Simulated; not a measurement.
**LaInPt4 (F-43m): convergence test of the plane-wave cutoff in Python**

How high a cutoff does LaInPt4 (F-43m) need? A script is to give a convergence test of the plane-wave cutoff; the system is LaInPt4 (F-43m).

Computed with the Python package of the program. Level of theory: DFT r2SCAN, plane waves, PAW.

## 1. The system

It takes space group F-43m (No. 216, cubic). The conventional cell has a = 7.702 Å, b = 7.702 Å, c = 7.702 Å, α = 90.00°, β = 90.00°, γ = 90.00°. La (site symmetry -43m) has 12 Pt at 3.19 Å and 4 In at 3.34 Å as nearest neighbours. In (site symmetry -43m) is surrounded by 12 Pt at 3.19 Å and 4 La at 3.34 Å. Pt (site symmetry 3m) is surrounded by 6 Pt at 2.71 to 2.74 Å.

The script holds or builds the structure itself.

## 2. The code

File run_ecut.py:

```python
import dft as az
import matplotlib.pyplot as plt


def main() -> None:
    crystal = (
        az.Lattice.fcc(7.702451)
        .space_group(216)
        .atom("La", (0.0, 0.0, 0.0))
        .atom("In", (0.25, 0.25, 0.25))
        .atom("Pt", (0.375723, 0.124277, 0.875723))
        .primitive()
    )

    setup = (
        crystal.calculation()
        .occupations("Fermi-Dirac", width=0.05)
        .kpoints(spacing=0.38)
        .functional(az.Functional.R2SCAN)
        .scf(extra_bands=8)
    )

    rows = []
    for value in [250, 350, 450, 550, 650]:
        data = setup.basis(value).run(threads=1).report
        rows.append((value, data["free_energy_ev"] / len(data["lattice"]["sites"]), data["n_iterations"], data["n_pw"]))

    print(" cutoff (eV)   F/atom (eV)    iterations   plane waves")
    for row in rows:
        print(f"{str(row[0]):>12s}  {row[1]:12.5f}  {row[2]:12d}  {row[3]:12d}")

    for row in rows[:-1]:
        shift = 1000 * (row[1] - rows[-1][1])
        print(f"{row[0]}: {shift:+.2f} meV/atom" + ("  (within 5 meV)" if abs(shift) < 5 else ""))
    plt.figure(figsize=(4.5, 3))
    plt.plot([str(row[0]) for row in rows], [1000 * (row[1] - rows[-1][1]) for row in rows], "o-")
    plt.xlabel("cutoff (eV)")
    plt.ylabel("F - F(last) (meV/atom)")
    plt.tight_layout()
    plt.savefig("ecut.png", dpi=100)


if __name__ == "__main__":
    main()
```

## 3. The input behind the calls

The package turns the script's settings into the engine's input (first run):

```yaml
crystal:
  lattice:
    bravais: fcc
    a: 7.702451
  space_group: 216
  atoms:
    - { symbol: La, position: [0.0, 0.0, 0.0] }
    - { symbol: In, position: [0.25, 0.25, 0.25] }
    - { symbol: Pt, position: [0.375723, 0.124277, 0.875723] }
  reduce_to_primitive: true
basis:
  ecutwfc: 250.0
kpoints:
  mp_grid:
    kspacing: 0.38
hamiltonian:
  xc: r2scan
scf:
  n_extra_bands: 8
  occupations:
    method: fermi_dirac
    width: 0.05
```

## 4. Running it

Launch:

```
python run_ecut.py
```

What it wrote:

```text
DeckWarning: basis.ecutwfc = 250 eV is below the records' recommended 500 eV, and the density's cutoff is lower with it unless basis.ecutrho_ratio is high enough to keep the records' density cutoff: compare with a run at a higher cutoff
DeckWarning: basis.ecutwfc = 350 eV is below the records' recommended 500 eV, and the density's cutoff is lower with it unless basis.ecutrho_ratio is high enough to keep the records' density cutoff: compare with a run at a higher cutoff
DeckWarning: basis.ecutwfc = 450 eV is below the records' recommended 500 eV, and the density's cutoff is lower with it unless basis.ecutrho_ratio is high enough to keep the records' density cutoff: compare with a run at a higher cutoff
 cutoff (eV)   F/atom (eV)    iterations   plane waves
         250  -10336.90717             8           965
         350  -10338.17509             8          1687
         450  -10338.18433             8          2445
         550  -10338.18639             8          3383
         650  -10338.18703             8          4285
250: +1279.87 meV/atom
350: +11.94 meV/atom
450: +2.70 meV/atom  (within 5 meV)
550: +0.64 meV/atom  (within 5 meV)
```

(Warnings from the package without file and line.)

Run time: 39 s. Hardware: 1 thread of Arm Neoverse V2, shared host; peak memory 0.85 GiB.

## 5. Inputs of later runs

The engine's inputs for some of the other runs:

Run 3, against run 1:

```diff
@@ -12 +12 @@
-  ecutwfc: 250.0
+  ecutwfc: 450.0
```

Run 4, against run 1:

```diff
@@ -12 +12 @@
-  ecutwfc: 250.0
+  ecutwfc: 550.0
```

Run 5, against run 1:

```diff
@@ -12 +12 @@
-  ecutwfc: 250.0
+  ecutwfc: 650.0
```

## 6. The engine's runs

One row for each of the 5 runs:

```
run  cutoff (eV)  energy from run 5 (meV/atom)  SCF cycles  CPU time (s)
  1          250                       1279.87           8           3.5
  2          350                         11.94           8           5.9
  3          450                          2.70           8           7.6
  4          550                          0.64           8           8.8
  5          650                          0.00           8            10
```

Energies are free energies F = E - TS of the smeared occupations. 

## 7. Summary of results

```
                              quantity           value
                         runs compared               5
       last run but one, from the last  +0.64 meV/atom
within 5 meV/atom of the last run from             450
```

**Reading.** From 450 eV on it stays within 5 meV an atom of the value at 650 eV; the first row (250 eV) is off by 1279.9 meV and the last but one by 0.64 meV. The energy falls steadily, as expected when plane waves are added. The last run costs about 2.9 times the first. Reading the output:
- The run is spin-unpolarised.
- For a metal this k-point mesh is coarse: on a finer one energies can move by several to tens of meV an atom and pressures by half a GPa or more, differences at one mesh by less.
- Spin-orbit coupling, which matters for elements this heavy, is left out.
- This cell is a computed structure, which may not be the phase found in nature.
- Shifts are counted from the last row, which is itself no proven limit.
